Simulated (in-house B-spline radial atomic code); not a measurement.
# Mt⁸⁰⁺: ionisation energy by several methods

Wanted: one ionisation energy, Mt⁸⁰⁺ to configuration [Ar] 3d10, up the ladder of functionals.

The numbers are computed with in-house B-spline radial atomic code version 1 (scalar-relativistic (X2C), several functionals, spin-polarised; spherical all-electron atom at the radial basis limit), except any that are marked as measured or tabulated.

**1. What is computed**

```
element       : meitnerium (Z = 109)
charge        : +80
electrons     : 29
configuration : [Ar] 3d10 4s1
nucleus       : Fermi, rms radius 6.020 fm
```

Outer shells as boxes (Hund's rule):

[Ar] 3d10 4s1
```
[Ar] core
3d [↑↓][↑↓][↑↓][↑↓][↑↓]
4s [↑ ]
```

Where spins are not typed, each open shell is filled with up spins first.

**2. HSE06, a range-separated hybrid**

The run's settings:

```ini
Z = 109
electrons = 29.0
configuration = [Ar] 3d10 4s1
hamiltonian = x2c
method = hse06
spin_polarised = True
nucleus = fermi
rms_radius = 6.019619753085271
mass_number = 277
atomic_mass = 277.153525
speed_of_light = 137.035999084
```

Main fields of the result record, rounded:

```text
{
  "status": "converged",
  "scf [iteration, energy, orbital gradient]": [
    [1, -36940.1280952, 13.6],
    [2, -37059.512121, 1.49],
    [3, -37060.9337087, 0.655],
    [4, -37061.2096518, 0.287],
    [5, -37061.2746653, 0.0346],
    [6, -37061.2756625, 0.000112],
    [7, -37061.2756625, 4.27e-07]
  ],
  "energy [hartree]": {"total": -37061.2756625, "kinetic": 53504.072338, "nuclear": -94965.1603092, "coulomb": 4839.3502162, "exact_exchange": -107.52021531, "xc": -332.017692221},
  "orbitals [hartree, bohr; first row names the columns]": [
    ["name", "occ", "eps", "<r>", "<r^2>", "<1/r>", "r_max"],
    ["1s up", 1.0, -6753.0151, 0.0092836, 0.00013028, 215.42, 0.0045172],
    ["1s down", 1.0, -6752.7539, 0.0092839, 0.00013029, 215.41, 0.0045176],
    ["2s up", 1.0, -1529.4631, 0.041996, 0.0021701, 53.643, 0.035849],
    ["2s down", 1.0, -1529.3125, 0.042, 0.0021704, 53.636, 0.035852],
    ["2p up", 3.0, -1238.2498, 0.041727, 0.0021614, 31.656, 0.031767],
    ["2p down", 3.0, -1238.1756, 0.041728, 0.0021614, 31.656, 0.031768],
    ["3s up", 1.0, -555.00468, 0.10993, 0.013997, 18.477, 0.10337],
    ["3s down", 1.0, -554.8109, 0.10995, 0.014, 18.469, 0.1034],
    ["3p up", 3.0, -475.06194, 0.11663, 0.015894, 12.716, 0.10921],
    ["3p down", 3.0, -474.93307, 0.11659, 0.015883, 12.719, 0.10921],
    ["3d up", 5.0, -419.7238, 0.10808, 0.013564, 11.016, 0.090383],
    ["3d down", 5.0, -419.62175, 0.10805, 0.013555, 11.019, 0.090386],
    ["4s up", 1.0, -276.94675, 0.21796, 0.053814, 8.585, 0.21775]
  ],
  "sum_r [bohr^k]": {"-1": 960.0616, "1": 2.571105, "2": 0.3303056},
  "radius_at_0.001 [bohr]": 0.5423,
  "radius_enclosing [bohr]": {"0.5": 0.08222, "0.9": 0.1624, "0.99": 0.2643},
  "slater [hartree]": {
    "F0(3d up,3d up)": 8.3688,
    "F2(3d up,3d up)": 4.293,
    "F4(3d up,3d up)": 2.7695,
    "F0(3d up,3d down)": 8.3699,
    "F2(3d up,3d down)": 4.2938,
    "F4(3d up,3d down)": 2.7701,
    "F0(3d up,4s up)": 5.0838,
    "G2(3d up,4s up)": 0.54355,
    "F0(3d down,3d down)": 8.371,
    "F2(3d down,3d down)": 4.2946,
    "F4(3d down,3d down)": 2.7707,
    "F0(3d down,4s up)": 5.0841,
    "F0(4s up,4s up)": 4.114
  },
  "ionisation_energy [hartree]": 278.327976
}
```

It took 0.5 s on 1 thread, shared host.

The run also solves the next ion with the same method; the record keeps the difference, ionisation_energy. radius_at_0.001 is where the density falls to 0.001 electrons per bohr³.

Radial density 4πr²n(r) and radial functions P(r) = rR(r):

```tsv
r (bohr)	4πr²n	3d down	4s up
0.000905	91.64	0.0003	0.8090
0.00129	118.6	0.0006	0.9076
0.00184	147.5	0.0015	0.9892
0.00262	173.8	0.0036	1.0309
0.00374	190.3	0.0087	0.9995
0.00533	189.1	0.0208	0.8503
0.00760	168.6	0.0494	0.5360
0.0108	143.6	0.1141	0.0420
0.0154	144.2	0.2565	-0.5784
0.0220	185.6	0.5478	-1.0973
0.0314	218.8	1.0746	-1.1008
0.0447	186.0	1.8616	-0.2529
0.0638	155.9	2.7305	1.1194
0.0909	186.8	3.1493	1.5805
0.130	137.9	2.5922	-0.0792
0.185	41.37	1.3386	-2.2651
0.263	7.203	0.3585	-2.2106
0.375	0.5501	0.0366	-0.7278
0.535	0.004692	0.0009	-0.0684
0.763	1.478e-06	0.0000	-0.0012
```

On the record's full grid the radial density has clear maxima near r = 0.0045, 0.031, 0.091 bohr.

**3. ωB97X, a range-separated hybrid**

Changes to the settings of step 2:

```diff
@@ -4,3 +4,3 @@
 hamiltonian = x2c
-method = hse06
+method = wb97x
 spin_polarised = True
```

Main fields:

```text
{
  "status": "converged",
  "iterations": 8,
  "energy [hartree]": {"total": -37065.5579607, "kinetic": 53518.9891259, "nuclear": -94980.4946593, "coulomb": 4839.82349914, "exact_exchange": -72.2482907907, "xc": -371.627635649},
  "orbitals [hartree, bohr; first row names the columns]": [
    ["name", "occ", "eps", "<r>"],
    ["1s up", 1.0, -6749.0006, 0.009284],
    ["1s down", 1.0, -6748.7726, 0.0092844],
    ["2s up", 1.0, -1528.1701, 0.041999],
    ["2s down", 1.0, -1528.0455, 0.042001],
    ["2p up", 3.0, -1237.2766, 0.041728],
    ["2p down", 3.0, -1237.2073, 0.041728],
    ["3s up", 1.0, -554.47002, 0.10994],
    ["3s down", 1.0, -554.34608, 0.10994],
    ["3p up", 3.0, -474.69544, 0.11664],
    ["3p down", 3.0, -474.60101, 0.11657],
    ["3d up", 5.0, -419.51325, 0.10808],
    ["3d down", 5.0, -419.42713, 0.10801],
    ["4s up", 1.0, -276.91727, 0.21756]
  ],
  "sum_r [bohr^k]": {"-1": 960.2634, "1": 2.570511, "2": 0.3300422},
  "ionisation_energy [hartree]": 277.903355
}
```

Wall time 0.55 s (1 thread, shared host).

**4. B3LYP, a global hybrid**

Changes to the settings of step 3:

```diff
@@ -4,3 +4,3 @@
 hamiltonian = x2c
-method = wb97x
+method = b3lyp
 spin_polarised = True
```

Main fields:

```text
{
  "status": "converged",
  "iterations": 7,
  "energy [hartree]": {"total": -37061.4066678, "kinetic": 53502.20838, "nuclear": -94963.4091519, "coulomb": 4839.4543856, "exact_exchange": -86.3735455007, "xc": -353.286736016},
  "orbitals [hartree, bohr; first row names the columns]": [
    ["name", "occ", "eps", "<r>"],
    ["1s up", 1.0, -6750.4952, 0.0092849],
    ["1s down", 1.0, -6750.2456, 0.0092853],
    ["2s up", 1.0, -1528.6387, 0.042002],
    ["2s down", 1.0, -1528.5005, 0.042004],
    ["2p up", 3.0, -1237.7466, 0.041727],
    ["2p down", 3.0, -1237.6743, 0.041727],
    ["3s up", 1.0, -554.59005, 0.10995],
    ["3s down", 1.0, -554.41826, 0.10995],
    ["3p up", 3.0, -474.78326, 0.11664],
    ["3p down", 3.0, -474.66049, 0.1166],
    ["3d up", 5.0, -419.54571, 0.10808],
    ["3d down", 5.0, -419.44601, 0.10804],
    ["4s up", 1.0, -276.90582, 0.21791]
  ],
  "sum_r [bohr^k]": {"-1": 960.0355, "1": 2.571045, "2": 0.3302904},
  "ionisation_energy [hartree]": 278.348894
}
```

Wall time 0.26 s (1 thread, shared host).

**5. PBE0, a global hybrid**

Changes to the settings of step 4:

```diff
@@ -4,3 +4,3 @@
 hamiltonian = x2c
-method = b3lyp
+method = pbe0
 spin_polarised = True
```

Main fields:

```text
{
  "status": "converged",
  "iterations": 7,
  "energy [hartree]": {"total": -37061.1398338, "kinetic": 53502.7939419, "nuclear": -94963.9637749, "coulomb": 4839.43005199, "exact_exchange": -107.969556284, "xc": -331.430496504},
  "orbitals [hartree, bohr; first row names the columns]": [
    ["name", "occ", "eps", "<r>"],
    ["1s up", 1.0, -6752.8166, 0.009284],
    ["1s down", 1.0, -6752.5539, 0.0092844],
    ["2s up", 1.0, -1529.4805, 0.041998],
    ["2s down", 1.0, -1529.3288, 0.042001],
    ["2p up", 3.0, -1238.3199, 0.041728],
    ["2p down", 3.0, -1238.2455, 0.041728],
    ["3s up", 1.0, -555.0124, 0.10993],
    ["3s down", 1.0, -554.81832, 0.10995],
    ["3p up", 3.0, -475.08566, 0.11663],
    ["3p down", 3.0, -474.9557, 0.11659],
    ["3d up", 5.0, -419.76109, 0.10808],
    ["3d down", 5.0, -419.6588, 0.10805],
    ["4s up", 1.0, -276.93511, 0.21796]
  ],
  "sum_r [bohr^k]": {"-1": 960.0448, "1": 2.571049, "2": 0.3302931},
  "ionisation_energy [hartree]": 278.313696
}
```

Run time: 0.36 s. Hardware: 1 thread, shared host.

**6. TPSSh, a global hybrid**

Changes to the settings of step 5:

```diff
@@ -4,3 +4,3 @@
 hamiltonian = x2c
-method = pbe0
+method = tpssh
 spin_polarised = True
```

Main fields:

```text
{
  "status": "converged",
  "iterations": 8,
  "energy [hartree]": {"total": -37060.6678928, "kinetic": 53499.6751552, "nuclear": -94960.6180037, "coulomb": 4839.18979564, "exact_exchange": -43.1866744513, "xc": -395.728165461},
  "orbitals [hartree, bohr; first row names the columns]": [
    ["name", "occ", "eps", "<r>"],
    ["1s up", 1.0, -6748.2765, 0.0092843],
    ["1s down", 1.0, -6748.0514, 0.0092847],
    ["2s up", 1.0, -1527.3757, 0.041996],
    ["2s down", 1.0, -1527.2651, 0.041998],
    ["2p up", 3.0, -1236.591, 0.041722],
    ["2p down", 3.0, -1236.5262, 0.041722],
    ["3s up", 1.0, -554.10944, 0.10995],
    ["3s down", 1.0, -553.96666, 0.10995],
    ["3p up", 3.0, -474.3709, 0.11663],
    ["3p down", 3.0, -474.2501, 0.11659],
    ["3d up", 5.0, -419.09911, 0.1081],
    ["3d down", 5.0, -418.9932, 0.10807],
    ["4s up", 1.0, -276.64896, 0.21791]
  ],
  "sum_r [bohr^k]": {"-1": 959.9962, "1": 2.571238, "2": 0.3303394},
  "ionisation_energy [hartree]": 278.246737
}
```

Wall time 0.41 s (1 thread, shared host).

Meta-GGA runs start from a PBE run whose iterations are not counted.

**7. RPBE, a GGA**

Changes to the settings of step 6:

```diff
@@ -4,3 +4,3 @@
 hamiltonian = x2c
-method = tpssh
+method = rpbe,pbe
 spin_polarised = True
```

Main fields:

```text
{
  "status": "converged",
  "iterations": 7,
  "energy [hartree]": {"total": -37065.4447873, "kinetic": 53528.4708055, "nuclear": -94989.657664, "coulomb": 4839.50222455, "xc": -443.760153373},
  "orbitals [hartree, bohr; first row names the columns]": [
    ["name", "occ", "eps", "<r>"],
    ["1s up", 1.0, -6742.0334, 0.0092844],
    ["1s down", 1.0, -6741.8626, 0.0092846],
    ["2s up", 1.0, -1525.4428, 0.042002],
    ["2s down", 1.0, -1525.3646, 0.042003],
    ["2p up", 3.0, -1235.0648, 0.041728],
    ["2p down", 3.0, -1235.0036, 0.041728],
    ["3s up", 1.0, -553.11944, 0.10995],
    ["3s down", 1.0, -553.01713, 0.10994],
    ["3p up", 3.0, -473.61251, 0.11665],
    ["3p down", 3.0, -473.5, 0.11661],
    ["3d up", 5.0, -418.66546, 0.10808],
    ["3d down", 5.0, -418.56482, 0.10804],
    ["4s up", 1.0, -276.55379, 0.21785]
  ],
  "sum_r [bohr^k]": {"-1": 960.3802, "1": 2.571075, "2": 0.3303029},
  "ionisation_energy [hartree]": 278.410224
}
```

Wall time 0.16 s (1 thread, shared host).

**8. BHandHLYP, a global hybrid**

Changes to the settings of step 7:

```diff
@@ -4,3 +4,3 @@
 hamiltonian = x2c
-method = rpbe,pbe
+method = bhandhlyp
 spin_polarised = True
```

Main fields:

```text
{
  "status": "converged",
  "iterations": 7,
  "energy [hartree]": {"total": -37060.2986829, "kinetic": 53489.4306821, "nuclear": -94950.7146416, "coulomb": 4839.53382496, "exact_exchange": -215.942202549, "xc": -222.606345771},
  "orbitals [hartree, bohr; first row names the columns]": [
    ["name", "occ", "eps", "<r>"],
    ["1s up", 1.0, -6764.1549, 0.0092824],
    ["1s down", 1.0, -6763.8056, 0.009283],
    ["2s up", 1.0, -1533.6664, 0.04199],
    ["2s down", 1.0, -1533.4418, 0.041995],
    ["2p up", 3.0, -1241.5887, 0.041727],
    ["2p down", 3.0, -1241.5014, 0.041727],
    ["3s up", 1.0, -556.93087, 0.1099],
    ["3s down", 1.0, -556.6491, 0.10995],
    ["3p up", 3.0, -476.54933, 0.1166],
    ["3p down", 3.0, -476.40516, 0.11657],
    ["3d up", 5.0, -420.84991, 0.10808],
    ["3d down", 5.0, -420.74831, 0.10805],
    ["4s up", 1.0, -277.28865, 0.21807]
  ],
  "sum_r [bohr^k]": {"-1": 959.868, "1": 2.570947, "2": 0.3302667},
  "ionisation_energy [hartree]": 278.196617
}
```

It took 0.24 s on 1 thread, shared host.

**9. Results**

| method | rung | total energy (hartree) | ΔSCF (eV) | −ε highest (eV) | ΔSCF less tabulated (eV) |
| --- | --- | --- | --- | --- | --- |
| RPBE | GGA | -37065.4448 | 7575.93 | 7525.41 (4s up) | +25.93 |
| B3LYP | global hybrid | -37061.4067 | 7574.26 | 7534.99 (4s up) | +24.26 |
| PBE0 | global hybrid | -37061.1398 | 7573.30 | 7535.79 (4s up) | +23.30 |
| TPSSh | global hybrid | -37060.6679 | 7571.48 | 7528.00 (4s up) | +21.48 |
| BHandHLYP | global hybrid | -37060.2987 | 7570.12 | 7545.41 (4s up) | +20.12 |
| HSE06 | range-separated hybrid | -37061.2757 | 7573.69 | 7536.10 (4s up) | +23.69 |
| ωB97X | range-separated hybrid | -37065.5580 | 7562.14 | 7535.30 (4s up) | +12.14 |

**Reading.** The tabulated ionisation energy is 7550 ± 150 eV (tabulated theoretical; NIST Atomic Spectra Database). ωB97X comes nearest (+12.14 eV) and RPBE is farthest (+25.93 eV, 0.34 %). Mean absolute error by rung (exchange-only levels left out): GGA 25.93 eV, global hybrid 22.29 eV, range-separated hybrid 17.91 eV. The table's own uncertainty is as large as these misses, so the order means little. Relativistic terms that these runs lack can be as large as the gaps between close methods, so the nearest may be so by luck. Spin-orbit coupling is left out.

Cost against accuracy (CPU time on one thread of a shared host; * marks runs that also wrote radial tables):

| method | CPU time | miss (eV) |
| --- | --- | --- |
| RPBE | 0.16 s | +25.93 |
| BHandHLYP | 0.24 s | +20.12 |
| B3LYP* | 0.26 s | +24.26 |
| PBE0 | 0.36 s | +23.30 |
| TPSSh | 0.41 s | +21.48 |
| HSE06* | 0.5 s | +23.69 |
| ωB97X* | 0.55 s | +12.14 |
